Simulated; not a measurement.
# Pb³⁺ in [Xe] 4f14 5d10 6s1: an all-electron calculation

Aim: the levels, the sizes of the orbitals and the parts of the energy of the lead ion Pb3+.

Method: Dirac Kohn-Sham, SOGGA, spin-unpolarised, spherical densities, finite nucleus. Code: a radial shooting solver on a logarithmic mesh, Libxc functionals.

## (1) The system

```
element            : lead (Z = 82)
charge             : +3
electrons          : 79
configuration      : [Xe] 4f14 5d10 6s1
nuclear rms radius : 5.5012 fm
```

Outer shells as boxes (Hund's rule):

Pb³⁺
```
[Xe] core
4f [↑↓][↑↓][↑↓][↑↓][↑↓][↑↓][↑↓]
5d [↑↓][↑↓][↑↓][↑↓][↑↓]
6s [↑ ]
```

## (2) The calculation

Input:

```text
Z 82
configuration [Xe] 4f14 5d10 6s1 6p0 7s0
relativity Dirac
functional sogga,pbe
spin unpolarised
j_filling energy
nucleus finite rms 5.5012 fm
c 137.035999084
```

The run is started by

```
$ python run_ks.py task.json out
```

This one command runs every case of the session in turn.

What does the calculation give?

**Answer**, as computed:

```
                        quantity                   value
                    total energy     -20914.4569 hartree
exchange-correlation share of it                  1.83 %
                            −T/E                  1.1627
          highest occupied level       6s1/2, -37.359 eV
    most extended occupied level  6s1/2, <r> = 2.09 bohr
 radius at density 0.001 e/bohr³               3.38 bohr
    maxima of the radial density                       4
         ionisation energy, NIST        42.333 (exp.) eV
```

The radial density shows 4 maxima for 6 occupied principal shells; where shells overlap, one shows as a shoulder or not at all. Relativity lifts −T/E to 1.163. The top level binds by 37.359 eV, 88 % of the NIST ionisation energy of 42.333 eV; the potential of a semilocal functional falls off too fast, so its top eigenvalue is too shallow. Spin polarisation and multiplet splitting are left out.

**Sources of the measured values.**

From NIST: ionisation energy of Pb³⁺ 42.3326 eV.

Run time: the run behind this took 0.19 s (wall time) on one thread (processor not recorded).
